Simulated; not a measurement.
**CH3BFNO: Born-Oppenheimer dynamics**

What does CH3BFNO do in its first 10 fs at constant energy, with the temperature set to 500 K?

Computed with an electronic-structure code, Gaussian basis. Level: BLYP/def2-SVP.

### Step 1. The geometry

The structure was relaxed beforehand with PBE0-D4 in a triple-zeta def2 set.

SMILES `NC1(F)BO1`, 8 atoms, charge 0, spin multiplicity 1.

Atoms are counted from 1 here; the program's logs count them from 0.

Bond lengths: N1–C2 1.387 Å, N1–H6 1.009 Å, N1–H7 1.013 Å, C2–F3 1.372 Å, C2–B4 1.510 Å, C2–O5 1.462 Å, B4–O5 1.335 Å, B4–H8 1.182 Å. Angles: C2–N1–H6 112.2°, C2–N1–H7 112.6°, H6–N1–H7 110.3°, N1–C2–F3 113.8°, N1–C2–B4 127.1°, N1–C2–O5 115.3°, F3–C2–B4 118.6°, F3–C2–O5 108.3°, B4–C2–O5 53.3°, C2–B4–O5 61.5°, C2–B4–H8 160.7°, O5–B4–H8 137.7°, C2–O5–B4 65.2°.

As a file:

```mol
CH3BFNO
  3D, bonds by distance, orders not assigned

  8  8  0  0  0  0  0  0  0  0999 V2000
   -0.4310    1.1484    0.1846 N   0  0
    0.0541   -0.0612   -0.2896 C   0  0
    0.1221   -0.1327   -1.6583 F   0  0
    0.3376   -1.3072    0.5151 B   0  0
    1.3469   -0.4730    0.2553 O   0  0
   -1.4395    1.1701    0.2114 H   0  0
   -0.0753    1.9416   -0.3362 H   0  0
    0.1772   -2.3431    1.0619 H   0  0
  1  2  8  0
  2  3  8  0
  2  4  8  0
  4  5  8  0
  1  6  8  0
  1  7  8  0
  4  8  8  0
  2  5  8  0
M  END
```

### Step 2. The run

in.yaml

```yaml
crystal:
  periodic: [false, false, false]
  atoms:
    - {symbol: N, position_ang: [-0.430979, 1.148428, 0.184566]}
    - {symbol: C, position_ang: [0.054091, -0.061219, -0.289630]}
    - {symbol: F, position_ang: [0.122120, -0.132661, -1.658333]}
    - {symbol: B, position_ang: [0.337562, -1.307218, 0.515117]}
    - {symbol: O, position_ang: [1.346918, -0.472953, 0.255331]}
    - {symbol: H, position_ang: [-1.439473, 1.170071, 0.211366]}
    - {symbol: H, position_ang: [-0.075323, 1.941583, -0.336157]}
    - {symbol: H, position_ang: [0.177185, -2.343131, 1.061940]}
basis:
  gaussian: {orbitals: def2-SVP}
hamiltonian: {xc: {name: BLYP}}
md: {timestep: 0.5 fs, n_steps: 20, ensemble: nve, temperature: 500, initial_velocities: maxwell_boltzmann, seed: 574}
```

On the command line:

```sh
$ dft run in.yaml --threads 2 --pin off --events-out ev --progress --plain --max-ram 4352MiB
```

What it wrote (excerpt; [...] marks lines left out):

```text
Functional definition: BLYP
  name "BLYP"
  cite "Becke, Phys. Rev. A 38, 3098 (1988) doi:10.1103/PhysRevA.38.3098"
  cite "Lee, Yang & Parr, Phys. Rev. B 37, 785 (1988) doi:10.1103/PhysRevB.37.785"
[...]
949 factors; their error is unknown
[...]
mean field -8007.71734675 eV, -294.2781846673 hartree, gradient 5.9e-5 eV, S^2 0.000000; 0 other end points of the search recorded, 0 dependent functions left out
[...]
reference -8007.71762787 eV, -294.2781949981 hartree; 19, 19 occupied and 66, 66 virtual orbitals, 949 factors
md step     0: t =     0.00 fs  T =   500.0 K  F+E_penalty+E_count = -8007.71734675 eV  E_kin = 0.387780 eV  conserved = -8007.32956675 eV  (28 SCF iters)
[...]
md step     5: t =     2.50 fs  T =   326.8 K  F+E_penalty+E_count = -8007.58025519 eV  E_kin = 0.253470 eV  conserved = -8007.32678530 eV  (32 SCF iters)
[...]
md step    10: t =     5.00 fs  T =   403.0 K  F+E_penalty+E_count = -8007.64140892 eV  E_kin = 0.312577 eV  conserved = -8007.32883210 eV  (32 SCF iters)
[...]
md step    15: t =     7.50 fs  T =   266.4 K  F+E_penalty+E_count = -8007.53346065 eV  E_kin = 0.206600 eV  conserved = -8007.32686102 eV  (32 SCF iters)
[...]
md step    19: t =     9.50 fs  T =   314.1 K  F+E_penalty+E_count = -8007.57200585 eV  E_kin = 0.243620 eV  conserved = -8007.32838536 eV  (32 SCF iters)
[...]
md step    20: t =    10.00 fs  T =   324.9 K  F+E_penalty+E_count = -8007.58030284 eV  E_kin = 0.252010 eV  conserved = -8007.32829257 eV  (29 SCF iters)
Total energy: -8007.58058634 eV, -294.2731588151 hartree
Atom 0 at    -0.415962     1.138288     0.185335 Å, force    -0.160037    -0.300950     0.452003 eV/Å
Atom 1 at     0.054377    -0.070328    -0.320130 Å, force    -0.762370    -0.168158     0.372212 eV/Å
Atom 2 at     0.076807    -0.121113    -1.719748 Å, force     0.569489    -0.096993     0.503438 eV/Å
Atom 3 at     0.331613    -1.324841     0.510375 Å, force     0.947417    -0.636914     0.719807 eV/Å
Atom 4 at     1.386659    -0.455829     0.344559 Å, force    -0.880094    -0.923586    -0.618069 eV/Å
Atom 5 at    -1.423132     1.267402     0.315936 Å, force    -0.042324    -0.324420    -0.168823 eV/Å
Atom 6 at    -0.027980     1.891281    -0.350964 Å, force     0.277759     1.121064    -0.486449 eV/Å
Atom 7 at     0.188495    -2.441176     1.117052 Å, force     0.050160     1.329957    -0.774119 eV/Å
Dipole moment:    -0.402795     0.177585     0.069190 e Å
```

Run time: 21 s. Hardware: 2 threads of AMD EPYC 7B13, shared host.

### Step 3. The trajectory

Step by step, with energies from the first frame:

| time (fs) | T (K) | potential (meV) | conserved (meV) | B4–H8 (Å) |
| --- | --- | --- | --- | --- |
| 0.0 | 500 | 0.0 | 0.00 | 1.182 |
| 0.5 | 486 | 11.4 | 0.29 | 1.164 |
| 1.0 | 446 | 43.0 | 1.07 | 1.148 |
| 1.5 | 395 | 83.0 | 1.96 | 1.136 |
| 2.0 | 352 | 117.7 | 2.59 | 1.129 |
| 2.5 | 327 | 137.1 | 2.78 | 1.126 |
| 3.0 | 325 | 138.2 | 2.55 | 1.129 |
| 3.5 | 342 | 124.4 | 2.06 | 1.138 |
| 4.0 | 368 | 103.6 | 1.50 | 1.151 |
| 4.5 | 392 | 84.9 | 1.02 | 1.167 |
| 5.0 | 403 | 75.9 | 0.73 | 1.186 |
| 5.5 | 396 | 81.5 | 0.72 | 1.206 |
| 6.0 | 370 | 101.8 | 1.02 | 1.226 |
| 6.5 | 332 | 132.0 | 1.61 | 1.244 |
| 7.0 | 293 | 162.8 | 2.28 | 1.260 |
| 7.5 | 266 | 183.9 | 2.71 | 1.273 |
| 8.0 | 260 | 188.7 | 2.63 | 1.283 |
| 8.5 | 273 | 178.4 | 2.10 | 1.288 |
| 9.0 | 295 | 160.8 | 1.50 | 1.289 |
| 9.5 | 314 | 145.3 | 1.18 | 1.286 |
| 10.0 | 325 | 137.0 | 1.27 | 1.279 |

Positions (Å) and forces (eV/Å) at 10.0 fs:

```xyz
8

N    -0.416    1.138    0.185   -0.160   -0.301    0.452
C     0.054   -0.070   -0.320   -0.762   -0.168    0.372
F     0.077   -0.121   -1.720    0.569   -0.097    0.503
B     0.332   -1.325    0.510    0.947   -0.637    0.720
O     1.387   -0.456    0.345   -0.880   -0.924   -0.618
H    -1.423    1.267    0.316   -0.042   -0.324   -0.169
H    -0.028    1.891   -0.351    0.278    1.121   -0.486
H     0.188   -2.441    1.117    0.050    1.330   -0.774
```

### Step 4. Results

| quantity | value |
| --- | --- |
| length | 20 steps of 0.5 fs |
| temperature, first and last frame | 500, 325 K |
| temperature, second half | mean 321 K, from 260 to 403 K |
| swing of the potential | 189 meV |
| largest change of the conserved energy | 2.78 meV |
| range of B4–H8 | 1.126 to 1.289 Å |

The temperature starts at 500 K and ranges from 260 to 500 K; in so small a system it swings widely. The conserved energy moves by 2.78 meV, 1.5 % of the potential's swing, so the step is short enough for this stretch. B4–H8 swings most, by 0.16 Å; no bond breaks. A run of 10 fs gives no averages.
